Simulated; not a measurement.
# AlFH₅NOSi: a spread of methods and bases, part 2 of 2

Gaussian basis; the settings change from run to run. The steps go on from the part before.

## 7. PBE/aug-pcseg-2

File in.yaml:

```yaml
crystal:
  periodic: [false, false, false]
  atoms:
    - {symbol: N, position_ang: [-1.525748, 0.465692, -1.864121]}
    - {symbol: Al, position_ang: [-0.245082, -0.462620, -1.117056]}
    - {symbol: F, position_ang: [0.403049, -1.727867, -1.944663]}
    - {symbol: O, position_ang: [0.326001, -0.090245, 0.409289]}
    - {symbol: Si, position_ang: [1.077201, 0.026623, 1.844201]}
    - {symbol: H, position_ang: [-1.982271, 1.254350, -1.438395]}
    - {symbol: H, position_ang: [-1.902410, 0.282188, -2.778611]}
    - {symbol: H, position_ang: [0.862768, 1.383701, 2.413231]}
    - {symbol: H, position_ang: [0.531050, -0.982072, 2.790642]}
    - {symbol: H, position_ang: [2.538543, -0.200950, 1.688483]}
basis:
  gaussian: {orbitals: aug-pcseg-2}
hamiltonian: {xc: {name: PBE}}
```

Launch:

```
$ dft run in.yaml --threads 4 --pin off --events-out ev --progress --plain --max-ram 10444MiB
```

What it wrote:

```text
Functional definition: PBE
  name "PBE"
  cite "Perdew, Burke & Ernzerhof, Phys. Rev. Lett. 77, 3865 (1996) doi:10.1103/PhysRevLett.77.3865"
  parent pbe
  parameter kappa = 0.804
  parameter beta = 0.06672455060314922
  exchange = pbe_x(kappa = kappa, mu = beta*pi^2/3)
  correlation = pbe_c(beta = beta)
1529 factors; their error is unknown
mean field evaluation 1: about -20783.8450 eV, gradient 1.1e2 eV
mean field evaluation 2: about -20668.9518 eV, gradient 2.2e2 eV
mean field evaluation 4: about -20802.9479 eV, gradient 3.6e1 eV
mean field evaluation 8: about -20804.9711 eV, gradient 1.8e-1 eV
mean field evaluation 16: about -20804.9310 eV, gradient 9.1e-5 eV
mean field -20804.93100328 eV, -764.5671122819 hartree, gradient 1.4e-5 eV, S^2 0.000000; 0 other end points of the search recorded, 0 dependent functions left out
reference -20804.93108494 eV, -764.5671152829 hartree; 28, 28 occupied and 325, 325 virtual orbitals, 1529 factors
Total energy: -20804.93108494 eV, -764.5671152829 hartree
```

Wall time 4.5 s (4 threads of Arm Neoverse V1, shared host); peak memory 0.61 GiB.

## 8. wB97X/def2-mTZVP

This run has charge +1, multiplicity 2, atoms shaken by 0.15 Å, density fitting with def2-universal-jkfit, a grid of angular degree 11, relativity set to scalar.

File in.yaml:

```yaml
crystal:
  periodic: [false, false, false]
  atoms:
    - {symbol: N, position_ang: [-1.410504, 0.663150, -1.847219]}
    - {symbol: Al, position_ang: [-0.215043, -0.247310, -0.821323]}
    - {symbol: F, position_ang: [0.312235, -1.966581, -2.016080]}
    - {symbol: O, position_ang: [0.113416, -0.211702, 0.463398]}
    - {symbol: Si, position_ang: [1.280606, 0.002288, 1.753511]}
    - {symbol: H, position_ang: [-2.277646, 1.092393, -1.310345]}
    - {symbol: H, position_ang: [-1.890454, 0.170414, -2.708381]}
    - {symbol: H, position_ang: [0.815985, 1.508128, 2.275606]}
    - {symbol: H, position_ang: [0.692944, -1.090060, 2.759270]}
    - {symbol: H, position_ang: [2.699199, -0.165315, 1.775372]}
basis:
  gaussian: {orbitals: def2-mTZVP, fitting: {mean_field: def2-universal-jkfit}, final_grid: {core_spheres: 5, valence_spheres: 4, degree: 11}}
total_charge: 1
magnetization: {spin_polarized: true, initial_magnetization: 1}
hamiltonian: {xc: {name: wB97X}, pseudopotentials: {relativity: scalar}}
output: {forces: true}
```

Launched as before.

What it wrote (excerpt; [...] marks lines left out):

```text
Functional definition: wB97X
  name "wB97X"
  cite "Chai & Head-Gordon, J. Chem. Phys. 128, 084106 (2008) doi:10.1063/1.2834918"
  cite "Becke, J. Chem. Phys. 107, 8554 (1997) doi:10.1063/1.475007"
[...]
  # The coefficients of nought are those of the uniform gas.
[...]
      + exact_x_lr(omega)
[...]
      + integral(e_c_pw_opposite_spin*poly(b97_u_opposite, 1, cos1, cos2, cos3, cos4))
577 factors; integrals over basis functions are off by at most 1.6e0 eV
577 factors; integrals over basis functions are off by at most 6.9e-6 eV
[...]
mean field -20829.74125767 eV, -765.4788723136 hartree, gradient 3.2e-5 eV, S^2 0.756379; 4 other end points of the search recorded, 0 dependent functions left out
[...]
reference -20829.74121451 eV, -765.4788707275 hartree; 28, 27 occupied and 93, 94 virtual orbitals, 577 factors
Total energy: -20829.74121451 eV, -765.4788707275 hartree
Relativity: scalar
Atom 0 at    -1.410504     0.663150    -1.847219 Å, force    -5.325317    -0.427899    -1.021012 eV/Å
Atom 1 at    -0.215043    -0.247310    -0.821323 Å, force    -4.141002    -6.008365   -27.876556 eV/Å
Atom 2 at     0.312235    -1.966581    -2.016080 Å, force    -1.422259     4.002341     2.314369 eV/Å
Atom 3 at     0.113416    -0.211702     0.463398 Å, force     8.623568     1.629771    25.917877 eV/Å
Atom 4 at     1.280606     0.002288     1.753511 Å, force    -4.111943     0.738022     3.687266 eV/Å
Atom 5 at    -2.277646     1.092393    -1.310345 Å, force     2.169711    -0.373368    -1.268477 eV/Å
Atom 6 at    -1.890454     0.170414    -2.708381 Å, force     1.610182     1.362038     1.387911 eV/Å
Atom 7 at     0.815985     1.508128     2.275606 Å, force     0.930445    -2.128764    -0.907497 eV/Å
Atom 8 at     0.692944    -1.090060     2.759270 Å, force     0.790921     1.283039    -1.110331 eV/Å
Atom 9 at     2.699199    -0.165315     1.775372 Å, force     0.875694    -0.076813    -1.123550 eV/Å
Dipole moment:    -1.119931     1.313795    -0.539735 e Å
```

Wall time 4.9 s (4 threads of Arm Neoverse V1, shared host); peak memory 0.44 GiB.

Largest force 28.816 eV/Å, ⟨S²⟩ 0.756.

## 9. r2SCAN50/def2-TZVP

Set apart from the defaults: atoms shaken by 0.03 Å, finite nuclei, a point charge of 0.50 e beside it, D3(BJ) dispersion, high accuracy.

File in.yaml:

```yaml
crystal:
  periodic: [false, false, false]
  atoms:
    - {symbol: N, position_ang: [-1.478795, 0.477599, -1.813297]}
    - {symbol: Al, position_ang: [-0.231338, -0.472001, -1.102079]}
    - {symbol: F, position_ang: [0.416209, -1.788890, -1.993226]}
    - {symbol: O, position_ang: [0.329488, -0.049183, 0.404700]}
    - {symbol: Si, position_ang: [1.076603, 0.020719, 1.853071]}
    - {symbol: H, position_ang: [-2.016305, 1.217463, -1.457113]}
    - {symbol: H, position_ang: [-1.897185, 0.261191, -2.766047]}
    - {symbol: H, position_ang: [0.879892, 1.383776, 2.419101]}
    - {symbol: H, position_ang: [0.491749, -1.024304, 2.783938]}
    - {symbol: H, position_ang: [2.498697, -0.229262, 1.680363]}
basis:
  gaussian: {orbitals: def2-TZVP, nuclear_model: gaussian, point_charges: [{charge: 0.50, position_ang: [5.348, 0.479, 0.671]}]}
hamiltonian: {xc: {name: r2SCAN50}, dispersion: d3bj}
accuracy: high
output: {forces: true}
```

Same command.

What it wrote (excerpt; [...] marks lines left out):

```text
Warning: the engine holds no damping parameters fitted to this dispersion correction and functional, so the run takes those fitted to r2scan50 beside the three-body term, which d3bj leaves out (hamiltonian.dispersion, under Limitations)
Functional definition: r2SCAN50
  name "r2SCAN50"
  cite "Bursch, Neugebauer, Ehlert & Grimme, J. Chem. Phys. 156, 134105 (2022) doi:10.1063/5.0086040"
  cite "Furness, Kaplan, Ning, Perdew & Sun, J. Phys. Chem. Lett. 11, 8208 (2020) doi:10.1021/acs.jpclett.0c02405"
  cite "Furness, Kaplan, Ning, Perdew & Sun, J. Phys. Chem. Lett. 11, 9248 (2020) doi:10.1021/acs.jpclett.0c03077"
  parent r2scan
[...]
3527 factors; integrals over basis functions are off by at most 3.8e-8 eV
[...]
mean field -20812.59037589 eV, -764.8485890334 hartree, gradient 3.2e-8 eV, S^2 0.000000; 0 other end points of the search recorded, 0 dependent functions left out
[...]
reference -20812.59037660 eV, -764.8485890597 hartree; 28, 28 occupied and 169, 169 virtual orbitals, 3527 factors
Total energy: -20812.65734343 eV, -764.8510500452 hartree
Atom 0 at    -1.478795     0.477599    -1.813297 Å, force    -1.126226    -0.939502    -3.110389 eV/Å
Atom 1 at    -0.231338    -0.472001    -1.102079 Å, force     0.720033    -1.566445    -0.949158 eV/Å
Atom 2 at     0.416209    -1.788890    -1.993226 Å, force    -0.762670     1.810095     1.317676 eV/Å
Atom 3 at     0.329488    -0.049183     0.404700 Å, force     0.667662    -0.212115     0.679346 eV/Å
Atom 4 at     1.076603     0.020719     1.853071 Å, force    -1.543367    -0.174372    -0.279219 eV/Å
Atom 5 at    -2.016305     1.217463    -1.457113 Å, force    -0.192678     0.625373     0.655123 eV/Å
Atom 6 at    -1.897185     0.261191    -2.766047 Å, force     1.179089     0.301159     2.194249 eV/Å
Atom 7 at     0.879892     1.383776     2.419101 Å, force     0.138215    -0.318499    -0.050310 eV/Å
Atom 8 at     0.491749    -1.024304     2.783938 Å, force     0.398546     0.560683    -0.444104 eV/Å
Atom 9 at     2.498697    -0.229262     1.680363 Å, force     0.558757    -0.064401    -0.028922 eV/Å
Dipole moment:    -0.476173     0.305371     0.013282 e Å
```

Run time: 17 s. Hardware: 4 threads of Arm Neoverse V1, shared host; peak memory 1.1 GiB.

Largest force 3.439 eV/Å, dipole 2.72 D.

## 10. PBE0-DH/def2-TZVPD

Set apart from the defaults: the search for lower states set to full.

File in.yaml:

```yaml
crystal:
  periodic: [false, false, false]
  atoms:
    - {symbol: N, position_ang: [-1.525748, 0.465692, -1.864121]}
    - {symbol: Al, position_ang: [-0.245082, -0.462620, -1.117056]}
    - {symbol: F, position_ang: [0.403049, -1.727867, -1.944663]}
    - {symbol: O, position_ang: [0.326001, -0.090245, 0.409289]}
    - {symbol: Si, position_ang: [1.077201, 0.026623, 1.844201]}
    - {symbol: H, position_ang: [-1.982271, 1.254350, -1.438395]}
    - {symbol: H, position_ang: [-1.902410, 0.282188, -2.778611]}
    - {symbol: H, position_ang: [0.862768, 1.383701, 2.413231]}
    - {symbol: H, position_ang: [0.531050, -0.982072, 2.790642]}
    - {symbol: H, position_ang: [2.538543, -0.200950, 1.688483]}
basis:
  gaussian: {orbitals: def2-TZVPD}
hamiltonian: {xc: {name: PBE0-DH}}
scf: {lower_state_search: full}
output: {forces: true}
```

The command is unchanged.

What it wrote (excerpt; [...] marks lines left out):

```text
Functional definition: PBE0-DH
  name "PBE0-DH"
  cite "Brémond & Adamo, J. Chem. Phys. 135, 024106 (2011) doi:10.1063/1.3604569"
  cite "Perdew, Burke & Ernzerhof, Phys. Rev. Lett. 77, 3865 (1996) doi:10.1103/PhysRevLett.77.3865"
[...]
1651 factors; integrals over basis functions are off by at most 9.8e-4 eV
[...]
mean field -20801.30589261 eV, -764.4338919220 hartree, gradient 3.0e-6 eV, S^2 0.000000; 0 other end points of the search recorded, 0 dependent functions left out
13 core orbitals not correlated: weight in the atoms' cores, before any rotation towards them, 1.000 or more for the frozen orbitals, at most 0.000 for the correlated occupied ones
reference -20801.30592241 eV, -764.4338930171 hartree; 15, 15 occupied and 220, 220 virtual orbitals, 1651 factors
second order -29.24477659 eV of doubles, -0.00000000 eV of singles
[...]
Total energy: -20804.96151949 eV, -764.5682337317 hartree
Atom 0 at    -1.525748     0.465692    -1.864121 Å, force    -0.012850     0.005700    -0.015265 eV/Å
Atom 1 at    -0.245082    -0.462620    -1.117056 Å, force     0.063616    -0.052595     0.029984 eV/Å
Atom 2 at     0.403049    -1.727867    -1.944663 Å, force    -0.078073     0.144744     0.087839 eV/Å
Atom 3 at     0.326001    -0.090245     0.409289 Å, force     0.030466    -0.018401     0.020367 eV/Å
Atom 4 at     1.077201     0.026623     1.844201 Å, force    -0.032859    -0.003630    -0.064320 eV/Å
Atom 5 at    -1.982271     1.254350    -1.438395 Å, force     0.050220    -0.106802    -0.077579 eV/Å
Atom 6 at    -1.902410     0.282188    -2.778611 Å, force     0.035013     0.043634     0.126325 eV/Å
Atom 7 at     0.862768     1.383701     2.413231 Å, force     0.013319    -0.098940    -0.043234 eV/Å
Atom 8 at     0.531050    -0.982072     2.790642 Å, force     0.036425     0.070967    -0.070239 eV/Å
Atom 9 at     2.538543    -0.200950     1.688483 Å, force    -0.105277     0.015323     0.006120 eV/Å
Dipole moment:    -0.289074     0.300160    -0.033233 e Å
```

It took 16 s on 4 threads of Arm Neoverse V1, shared host; peak memory 0.87 GiB.

Largest force 0.186 eV/Å, dipole 2.01 D.

## 11. All runs side by side

```
               level  charge  multiplicity              geometry  functions  energy (eV)   time
  B2PLYP/def2-mTZVPP       0             1               relaxed        146   -20807.436  6.5 s
B2GP-PLYP/cc-pVTZ-DK       0             1               relaxed        228   -20838.430  4.5 s
    RPBE/aug-pcseg-2       0             1               relaxed        353   -20817.325  5.5 s
  B2GP-PLYP/def2-SVP       1             2               relaxed        103   -20780.248    8 s
        BHLYP/6-31G*       0             1                shaken         93   -20809.764  0.8 s
     PBE/aug-pcseg-2       0             1               relaxed        353   -20804.931  4.5 s
    wB97X/def2-mTZVP       1             2                shaken        121   -20829.741  4.9 s
  r2SCAN50/def2-TZVP       0             1  shaken, point charge        197   -20812.657   17 s
  PBE0-DH/def2-TZVPD       0             1               relaxed        248   -20804.962   16 s
```

## 12. Outcome

This closing draws on all 2 parts.

| quantity | value |
| --- | --- |
| runs | 9 |
| quickest | BHLYP/6-31G*, 0.8 s |
| slowest | r2SCAN50/def2-TZVP, 17 s |
| spread of total energies, same state and geometry | 33.5 eV |
| dipole, same state and geometry | 2.00 to 2.01 D |

In words: r2SCAN50/def2-TZVP took 21 times as long as BHLYP/6-31G*. The jobs differ in tasks and options as well as level. Total energies at one charge and spin differ by 33 eV between levels, so only differences within one level mean anything. Some of these runs are scalar-relativistic and others not, which shifts the totals of all-electron atoms past neon by eV; core potentials, where a basis has them, take the core out of the total altogether. At the PBE0-D4/def2-TZVP geometry and in the same state, runs without warnings or point charges leave forces up to 0.78 eV/Å (RPBE/aug-pcseg-2), against 8.2 eV/Å where the atoms were moved. At that geometry and state the dipole changes by 1 % between the lowest and highest value.
